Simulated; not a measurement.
# Cl: further runs on the relaxed cell, part 3 of 4

This session takes Cl and sets out to relax it again with other functionals.

DFT PBE+D3(BJ), scalar-relativistic, plane waves, PAW. Steps at another level of theory say so in their titles or inputs.

### 4 Relaxing with LDA

input.yaml

```yaml
crystal:
  lattice:
    - [3.2922195699, -2.0343234774, 0.0]
    - [3.2922195699, 2.0343234774, 0.0]
    - [0.0, 0.0, 8.0987698046]
  atoms:
    - { symbol: Cl, position: [0.8756465291, 0.1243534709, 0.1088043944] }
    - { symbol: Cl, position: [0.6243534709, 0.3756465291, 0.6088043944] }
    - { symbol: Cl, position: [0.1243534709, 0.8756465291, 0.8911956056] }
    - { symbol: Cl, position: [0.3756465291, 0.6243534709, 0.3911956056] }
basis:
  ecutwfc: 420
kpoints:
  mp_grid: { grid: [8, 8, 4] }
hamiltonian:
  xc: lda
scf:
  occupations: { method: gaussian, width: 0.02 }
output:
  forces: true
  stress: true
  eigenvalues: true
relax:
  adjacent_minimum: "off"
  f_tol: 0.005
  max_steps: 50
  cell: { stress_tol: 0.05 }
```

Command:

```console
> dft run input.yaml --threads 2 --pin off --max-ram 5120MiB --backend cpu --events-out ev --progress --plain --runs-dir out
```

Standard output:

```text
Warning: RAYON_NUM_THREADS=2 ignored (pool sized by the plan → 2); use --threads N
Engine: dft, aarch64-unknown-linux-gnu
Pseudopotentials: kind: paw
Pseudopotential: Cl, paw, valence charge 7, recommended cutoff 420 eV (normal), Cl.paw
Functional definition: SPW92
  exchange = slater_x
  correlation = pw_c
Crystal: 4 atoms, lattice volume = 108.482 Å³
Basis set: ecut = 420 eV, 2127 PW (Γ)
Bands: 18, of which v1, the nominal top of the filled ones, is band 14 counted from 1 (13 counted from 0)
Symmetry: 8 space group operations
Space group: Cmce (ITA 64), of the structure as read, at distance tolerance 4.8e-5 Å
k-points: 63 of 256
Non-local potential: Cl, projectors of the file, l = 0: 2, l = 1: 2, l = 2: 2
PAW form: soft (Blöchl's): semilocal exchange-correlation on the pseudo side does not see the compensation charge
PAW frozen core: Cl, regenerated for the run's functional, and the local potential with it (the file was generated under x = pbe(κ = 0.804, μ = 0.2195149727645171), c = pbe(β = 0.06672455060314922))
PAW one-centre angular grid: Cl, 110 points (default); XC on 64 Gauss nodes
Initial density: superposition of atomic densities (neutral atoms: chi_scale 0, normalization atom), corrected by the library's trained network
Initial wavefunctions: pseudopotential atomic-orbital guess
Functional: x = slater, c = lda
SCF iter   1: F=—  HF=-4176.085698 eV  |F-HF|=—  |Δ(HF+E_count)|=         —  Δρ=6.28e-3  dr2=2.97e-2  ethr=1.77e-3  ⟨swp⟩=6.4  Hψ=6278  notcnv=0
preconditioner: auto → Resta (q_TF=auto, 2.177 Å⁻¹)  ε∞=3.9  [insulator: Δε(μ)=2.002 eV  Ē_g=11.121 eV  σ=0.020 eV  W_gap=1.00  n_scr=22 (ndim 8)  ℏωp=18.9 eV  f_vac=0.006  D(μ)=0.00/eV (n_scr^D=0)  ε∞_Penn≈3.9]
SCF iter   2: F=—  HF=-4176.080357 eV  |F-HF|=—  |Δ(HF+E_count)|=   5.34e-3  Δρ=3.43e-3  dr2=9.15e-3  ethr=1.06e-4  ⟨swp⟩=1.8  Hψ=1749  notcnv=0
SCF iter   3: F=—  HF=-4176.078101 eV  |F-HF|=—  |Δ(HF+E_count)|=   2.26e-3  Δρ=3.41e-4  dr2=1.27e-4  ethr=3.27e-5  ⟨swp⟩=3.0  Hψ=2170  notcnv=0
SCF iter   4: F=—  HF=-4176.078125 eV  |F-HF|=—  |Δ(HF+E_count)|=   2.47e-5  Δρ=1.03e-4  dr2=1.12e-5  ethr=4.52e-7  ⟨swp⟩=3.0  Hψ=2138  notcnv=0
SCF iter   5: F=—  HF=-4176.078135 eV  |F-HF|=—  |Δ(HF+E_count)|=   9.46e-6  Δρ=2.10e-5  dr2=3.14e-7  ethr=4.00e-8  ⟨swp⟩=2.5  Hψ=1915  notcnv=0
SCF iter   6: F=-4176.078135 eV  HF=-4176.078135 eV  |F-HF|=1.17e-8  |Δ(HF+E_count)|=   3.14e-7  Δρ=4.60e-6  dr2=1.95e-8  ethr=3.57e-10  ⟨swp⟩=5.0  Hψ=5002  notcnv=0
SCF 1 converged in 6 iterations: F = -4176.078135 eV  dr2 = 1.95e-8
relax step   1: F+E_penalty+E_count = -4176.07813501 eV  Δ(F+E_penalty+E_count) = +0.000e0 eV  max|allowed force component| = 8.307e-2 eV/Å  Δτ_max = 0.0000 Å  P = -2.330 GPa  Ω = 108.482 Å³  (6 SCF iters, dr2 threshold 1.00e-7 eV, accepted)
Crystal: 4 atoms, lattice volume = 95.386 Å³
Basis set: ecut = 420 eV, 1877 PW (Γ)
Initial density: handed on by an earlier stage of this run
Initial wavefunctions: those handed on with the density
iter 1 solved again at ethr=1.43e-4 eV; its pass at ethr=3.10e-3 eV (dr2=4.00e-2 eV) is discarded
SCF iter   1: F=—  HF=-4176.219541 eV  |F-HF|=—  |Δ(HF+E_count)|=         —  Δρ=9.49e-3  dr2=3.91e-2  ethr=1.43e-4  ⟨swp⟩=1.3  Hψ=7138  notcnv=0
preconditioner: auto → Resta (q_TF=auto, 2.224 Å⁻¹)  ε∞=4.1  [insulator: Δε(μ)=2.213 eV  Ē_g=11.457 eV  σ=0.020 eV  W_gap=1.00  n_scr=22 (ndim 8)  ℏωp=20.1 eV  f_vac=0.000  D(μ)=0.00/eV (n_scr^D=0)  ε∞_Penn≈4.1]
SCF iter   2: F=—  HF=-4176.208412 eV  |F-HF|=—  |Δ(HF+E_count)|=   1.11e-2  Δρ=4.21e-3  dr2=6.83e-3  ethr=1.39e-4  ⟨swp⟩=3.0  Hψ=1875  notcnv=0
SCF iter   3: F=—  HF=-4176.206438 eV  |F-HF|=—  |Δ(HF+E_count)|=   1.97e-3  Δρ=6.58e-4  dr2=2.65e-4  ethr=2.44e-5  ⟨swp⟩=2.8  Hψ=2045  notcnv=0
SCF iter   4: F=—  HF=-4176.206412 eV  |F-HF|=—  |Δ(HF+E_count)|=   2.67e-5  Δρ=8.79e-5  dr2=6.88e-6  ethr=9.46e-7  ⟨swp⟩=2.2  Hψ=1779  notcnv=0
iter 5 did not close the SCF: its close was put off for the readings that it lacked (scf_convergence_deferred on its scf_iter line)
SCF iter   5: F=-4176.206413 eV  HF=-4176.206413 eV  |F-HF|=5.23e-8  |Δ(HF+E_count)|=   1.74e-6  Δρ=1.59e-5  dr2=3.43e-7  ethr=2.46e-8  ⟨swp⟩=1.5  Hψ=1444  notcnv=0
SCF iter   6: F=-4176.206413 eV  HF=-4176.206413 eV  |F-HF|=2.15e-9  |Δ(HF+E_count)|=   8.08e-8  Δρ=3.02e-6  dr2=8.36e-9  ethr=1.23e-9  ⟨swp⟩=2.2  Hψ=4102  notcnv=0
SCF 2 converged in 6 iterations: F = -4176.206413 eV  dr2 = 8.36e-9
relax step   2: F+E_penalty+E_count = -4176.20641347 eV  Δ(F+E_penalty+E_count) = -1.283e-1 eV  max|allowed force component| = 2.146e-1 eV/Å  Δτ_max = 0.0441 Å  P = +0.095 GPa  Ω = 95.386 Å³  energy of the carried Pulay correction = +3.251e-4 eV  (6 SCF iters, dr2 threshold 4.00e-7 eV, accepted)
Crystal: 4 atoms, lattice volume = 86.821 Å³
Basis set: ecut = 420 eV, 1693 PW (Γ)
iter 1 solved again at ethr=9.91e-5 eV; its pass at ethr=3.10e-3 eV (dr2=2.78e-2 eV) is discarded
SCF iter   1: F=—  HF=-4176.235322 eV  |F-HF|=—  |Δ(HF+E_count)|=         —  Δρ=9.31e-3  dr2=2.71e-2  ethr=9.91e-5  ⟨swp⟩=2.5  Hψ=7790  notcnv=0
preconditioner: auto → Resta (q_TF=auto, 2.259 Å⁻¹)  ε∞=4.3  [insulator: Δε(μ)=2.003 eV  Ē_g=11.535 eV  σ=0.020 eV  W_gap=1.00  n_scr=22 (ndim 8)  ℏωp=21.1 eV  f_vac=0.000  D(μ)=0.00/eV (n_scr^D=0)  ε∞_Penn≈4.3]
SCF iter   2: F=—  HF=-4176.228354 eV  |F-HF|=—  |Δ(HF+E_count)|=   6.97e-3  Δρ=4.53e-3  dr2=6.23e-3  ethr=9.67e-5  ⟨swp⟩=2.3  Hψ=1421  notcnv=0
SCF iter   3: F=—  HF=-4176.226279 eV  |F-HF|=—  |Δ(HF+E_count)|=   2.08e-3  Δρ=5.30e-4  dr2=1.45e-4  ethr=2.23e-5  ⟨swp⟩=2.4  Hψ=1570  notcnv=0
SCF iter   4: F=—  HF=-4176.226235 eV  |F-HF|=—  |Δ(HF+E_count)|=   4.39e-5  Δρ=9.90e-5  dr2=8.46e-6  ethr=5.19e-7  ⟨swp⟩=2.0  Hψ=1846  notcnv=0
iter 5 did not close the SCF: its close was put off for the readings that it lacked (scf_convergence_deferred on its scf_iter line)
SCF iter   5: F=-4176.226234 eV  HF=-4176.226234 eV  |F-HF|=4.18e-8  |Δ(HF+E_count)|=   3.90e-7  Δρ=2.72e-5  dr2=3.35e-7  ethr=3.02e-8  ⟨swp⟩=2.0  Hψ=2012  notcnv=0
SCF iter   6: F=-4176.226234 eV  HF=-4176.226234 eV  |F-HF|=1.39e-9  |Δ(HF+E_count)|=   1.63e-8  Δρ=3.61e-6  dr2=1.16e-8  ethr=1.20e-9  ⟨swp⟩=2.1  Hψ=4266  notcnv=0
SCF 3 converged in 6 iterations: F = -4176.226234 eV  dr2 = 1.16e-8
relax step   3: F+E_penalty+E_count = -4176.22623436 eV  Δ(F+E_penalty+E_count) = -1.982e-2 eV  max|allowed force component| = 1.211e-1 eV/Å  Δτ_max = 0.0684 Å  P = +1.082 GPa  Ω = 86.821 Å³  energy of the carried Pulay correction = +5.615e-4 eV  (6 SCF iters, dr2 threshold 4.00e-7 eV, accepted)
[... 12 lines left out ...]
relax step   4: F+E_penalty+E_count = -4176.23700502 eV  Δ(F+E_penalty+E_count) = -1.077e-2 eV  max|allowed force component| = 6.924e-2 eV/Å  Δτ_max = 0.0285 Å  P = -0.453 GPa  Ω = 90.599 Å³  energy of the carried Pulay correction = +4.547e-4 eV  (6 SCF iters, dr2 threshold 4.00e-7 eV, accepted)
[... 14 lines left out ...]
relax step   5: F+E_penalty+E_count = -4176.23844401 eV  Δ(F+E_penalty+E_count) = -1.439e-3 eV  max|allowed force component| = 1.621e-2 eV/Å  Δτ_max = 0.0005 Å  P = -0.066 GPa  Ω = 89.753 Å³  energy of the carried Pulay correction = +4.782e-4 eV  (6 SCF iters, dr2 threshold 4.00e-7 eV, accepted)
[... 12 lines left out ...]
relax step   6: F+E_penalty+E_count = -4176.23910507 eV  Δ(F+E_penalty+E_count) = -6.611e-4 eV  max|allowed force component| = 2.042e-2 eV/Å  Δτ_max = 0.0095 Å  P = +0.000 GPa  Ω = 89.301 Å³  energy of the carried Pulay correction = +4.909e-4 eV  (6 SCF iters, dr2 threshold 6.23e-8 eV, accepted)
[... 13 lines left out ...]
relax step   7: F+E_penalty+E_count = -4176.23919480 eV  Δ(F+E_penalty+E_count) = -8.974e-5 eV  max|allowed force component| = 6.197e-3 eV/Å  Δτ_max = 0.0019 Å  P = +0.003 GPa  Ω = 89.460 Å³  energy of the carried Pulay correction = +4.864e-4 eV  (6 SCF iters, dr2 threshold 2.61e-8 eV, accepted)
[... 11 lines left out ...]
relax step   8: F+E_penalty+E_count = -4176.23920206 eV  Δ(F+E_penalty+E_count) = -7.258e-6 eV  max|allowed force component| = 3.475e-4 eV/Å  Δτ_max = 0.0006 Å  P = +0.001 GPa  Ω = 89.515 Å³  energy of the carried Pulay correction = +4.849e-4 eV  (6 SCF iters, dr2 threshold 2.40e-9 eV, accepted)
Initial wavefunctions: pseudopotential atomic-orbital guess (no wavefunctions were taken with the density)
iter 1 solved again at ethr=2.52e-7 eV; its pass at ethr=3.10e-3 eV (dr2=7.06e-5 eV) is discarded
SCF iter   1: F=—  HF=-4176.238685 eV  |F-HF|=—  |Δ(HF+E_count)|=         —  Δρ=1.17e-4  dr2=1.25e-6  ethr=2.52e-7  ⟨swp⟩=3.0  Hψ=9390  notcnv=0
SCF iter   2: F=—  HF=-4176.238689 eV  |F-HF|=—  |Δ(HF+E_count)|=   3.62e-6  Δρ=6.07e-5  dr2=3.35e-7  ethr=4.48e-9  ⟨swp⟩=1.4  Hψ=1220  notcnv=0
SCF iter   3: F=—  HF=-4176.238689 eV  |F-HF|=—  |Δ(HF+E_count)|=   1.50e-7  Δρ=8.23e-7  dr2=3.87e-10  ethr=1.20e-9  ⟨swp⟩=1.0  Hψ=1134  notcnv=0
iter 4 did not close the SCF: its close was put off for the readings that it lacked (scf_convergence_deferred on its scf_iter line)
SCF iter   4: F=-4176.238689 eV  HF=-4176.238689 eV  |F-HF|=9.09e-13  |Δ(HF+E_count)|=  3.91e-10  Δρ=1.58e-7  dr2=5.64e-12  ethr=1.38e-12  ⟨swp⟩=2.2  Hψ=2053  notcnv=0
iter 5 did not close the SCF: its close was put off for the readings that it lacked (scf_convergence_deferred on its scf_iter line)
SCF iter   5: F=-4176.238689 eV  HF=-4176.238689 eV  |F-HF|=1.82e-12  |Δ(HF+E_count)|=  2.73e-12  Δρ=3.13e-8  dr2=3.33e-13  ethr=1.00e-12  ⟨swp⟩=1.0  Hψ=1134  notcnv=0
iter 6 did not close the SCF: its close was put off for the readings that it lacked (scf_convergence_deferred on its scf_iter line)
SCF iter   6: F=-4176.238689 eV  HF=-4176.238689 eV  |F-HF|=9.09e-13  |Δ(HF+E_count)|=    0.00e0  Δρ=5.17e-9  dr2=1.71e-14  ethr=1.00e-12  ⟨swp⟩=1.0  Hψ=1134  notcnv=0
iter 7 did not close the SCF: its close was put off for the readings that it lacked (scf_convergence_deferred on its scf_iter line)
SCF iter   7: F=-4176.238689 eV  HF=-4176.238689 eV  |F-HF|=0.00e0  |Δ(HF+E_count)|=    0.00e0  Δρ=7.30e-10  dr2=3.24e-16  ethr=1.00e-12  ⟨swp⟩=1.0  Hψ=1134  notcnv=0
SCF iter   8: F=-4176.238689 eV  HF=-4176.238689 eV  |F-HF|=1.82e-12  |Δ(HF+E_count)|=    0.00e0  Δρ=1.35e-10  dr2=9.96e-18  ethr=1.00e-12  ⟨swp⟩=1.1  Hψ=2561  notcnv=0
SCF 9 converged in 8 iterations: F = -4176.238689 eV  dr2 = 9.96e-18
relax step   9: F+E_penalty+E_count = -4176.23868894 eV  Δ(F+E_penalty+E_count) = +5.131e-4 eV  max|allowed force component| = 3.556e-4 eV/Å  Δτ_max = 0.0000 Å  P = +0.003 GPa  Ω = 89.515 Å³  stress off target by 4.20e-3 GPa  SCF on the basis re-selected at this cell (its energy is not comparable with the rows above)  (8 SCF iters)
basis re-selected at this cell: Δ(F+E_penalty+E_count) = +5.131e-4 eV, ΔP = +0.002 GPa vs the last step (what re-selecting the basis moved, of the pressure what is left beyond the Pulay correction that the steps carried, after the strain that the cell walked since its last selection, with what the two solves' SCF thresholds leave and, on support functions, any second-order correction that the steps lacked; it is no measure of the basis error at this ecutwfc). The dense FFT grid was sized anew with the basis: this SCF ran on 25×25×54 points, the steps before it on 27×27×60, so part of this shift can come from that change (see relax.cell in the input reference). This SCF's stress stands 4.20e-3 GPa from its target on what of the cell is left free (relax.cell.stress_tol is 5.00e-2 GPa) and its largest allowed force component is 3.56e-4 eV/Å (relax.f_tol is 5.00e-3 eV/Å): within both
SCF converged after 8 iterations
Free energy (F): -4176.238689 eV
Harris-Foulkes:  -4176.238689 eV  (|F-HF|=1.82e-12)
Internal energy: -4176.238689 eV  (E = F + TS)
E sigma→0 (E₀):  -4176.238689 eV
Fermi energy:    3.852155 eV
--- Per-component energies (eV) ---
  E_band       = -92.830474
  E_kinetic    = 639.519432
  E_local      = -902.649975  (includes V_loc(G=0)·N_el)
  E_nonlocal   = 121.793626
  E_hartree    = 260.623937
  E_xc         = -420.780996
  E_vxc        = -481.924084  (∫ρ·V_xc dr)
  E_paw        = -2499.052172  (= ΣΔE_a)
  E_vpaw       = 9.182244  (= ΣTr[D̂ρ^β])
  E_aug_tail   = 0.000409  (compensation charges beyond the density's cutoff)
  E_ewald      = -1376.454916
  E_core_change = 0.761967  (= ΣΔE_core)
  E_smearing   = -0.000000  (= −TS)
  E_closure    = 0.000000  (closes the sum)
  Σ components = -4176.238689   (vs F -4176.238689, Δ=0.00e0)
--- Forces (eV/Å), atoms counted from 1 ---
  atom   1  Cl    -0.00000000    -0.00035565    -0.00007285
  atom   2  Cl    -0.00000000     0.00035565    -0.00007285
  atom   3  Cl    -0.00000000     0.00035565     0.00007285
  atom   4  Cl    -0.00000000    -0.00035565     0.00007285
  max |Σ_I F_I| component: 1.39e-17 eV/Å
--- Stress (GPa, compression-positive) ---
        0.002889       0.000000       0.000000
        0.000000       0.004203       0.000000
        0.000000       0.000000       0.001529
  P = ⅓ Tr σ = 0.0029 GPa (0.029 kbar)
--- Band table (eV; the first three rows and the last of 63) ---
  k-point 0: bands = ["-14.3482", "-13.6797", "-10.8771", "-9.1483", "-3.5025", "-1.3296", "0.2627", "0.4764", "0.5416", "0.8563", "1.4630", "2.1882", "2.5487", "2.9215", "4.7937", "5.8518", "9.5850", "9.6589"]
  k-point 1: bands = ["-14.2722", "-13.8092", "-10.6213", "-9.4188", "-3.1939", "-1.7172", "0.3878", "0.5811", "0.7285", "0.8018", "1.3577", "2.0083", "2.6121", "2.8739", "4.8816", "5.6279", "9.7374", "9.8563"]
  k-point 2: bands = ["-14.0654", "-14.0654", "-10.0278", "-10.0278", "-2.4785", "-2.4785", "0.6842", "0.6842", "0.6934", "0.6934", "1.5751", "1.5751", "2.7507", "2.7507", "5.1920", "5.1920", "9.9637", "9.9637"]
  k-point 62: bands = ["-13.6957", "-13.6957", "-9.7720", "-9.7720", "-2.4295", "-2.4295", "-1.7249", "-1.7249", "0.3240", "0.3240", "1.4140", "1.4140", "1.6022", "1.6022", "5.0578", "5.0578", "11.2575", "11.2575"]
--- Relaxed structure (8 steps of the walk, 8 accepted, 1 SCFs on fresh bases) ---
  F+E_penalty+E_count = -4176.23868894 eV   max|allowed force component| = 3.556e-4 eV/Å   (the final SCF, on the basis selected at the relaxed cell)
  cell:  # Å, volume = 89.5145 Å³
    - [3.09350605666786, -1.8564335403147572, 0.0]
    - [3.09350605666786, 1.8564335403147572, 0.0]
    - [0.0, 0.0, 7.7935091851656555]
  atoms:
    - { symbol: Cl, position: [0.8623503972034707, 0.13764960279652932, 0.11348355072634321] }
    - { symbol: Cl, position: [0.6376496027965295, 0.3623503972034708, 0.6134835507263432] }
    - { symbol: Cl, position: [0.13764960279652932, 0.8623503972034707, 0.8865164492736569] }
    - { symbol: Cl, position: [0.36235039720347073, 0.6376496027965295, 0.38651644927365686] }
```

It took 56 s on 2 threads of Arm Neoverse N1, shared host; peak memory 0.4 GiB.

Relaxation path:

```
step  E - E(step 1) (eV/cell)  largest force component (eV/Å)  pressure (GPa)  volume (Å³)
   1                   0.0000                          0.0831           -2.33       108.48
   2                  -0.1283                          0.2146            0.09        95.39
   3                  -0.1481                          0.1211            1.08        86.82
   4                  -0.1589                          0.0692           -0.45        90.60
   5                  -0.1603                          0.0162           -0.07        89.75
   6                  -0.1610                          0.0204            0.00        89.30
   7                  -0.1611                          0.0062            0.00        89.46
   8                  -0.1611                          0.0003            0.00        89.51
   9                  -0.1606                          0.0004            0.00        89.51
```

Step 1 is the start. Step 9 repeats the geometry before it on a plane-wave basis chosen anew for that cell, so its energy need not be comparable with the rows above.

Lengths and angles in the start's conventional setting:

|  | before | after | change |
| --- | --- | --- | --- |
| a (Å) | 6.584 | 6.187 | -6.0 % |
| b (Å) | 4.069 | 3.713 | -8.7 % |
| c (Å) | 8.099 | 7.794 | -3.8 % |
| volume (Å³/atom) | 27.12 | 22.38 | -17.5 % |
| shortest distance (Å) | 2.032 | 2.043 | +0.5 % |
| space group (0.01 Å) | Cmce | Cmce | same |

The run keeps the 8 symmetry operations of the start, so it could not have lowered the symmetry.

[end of part 3 of 4]
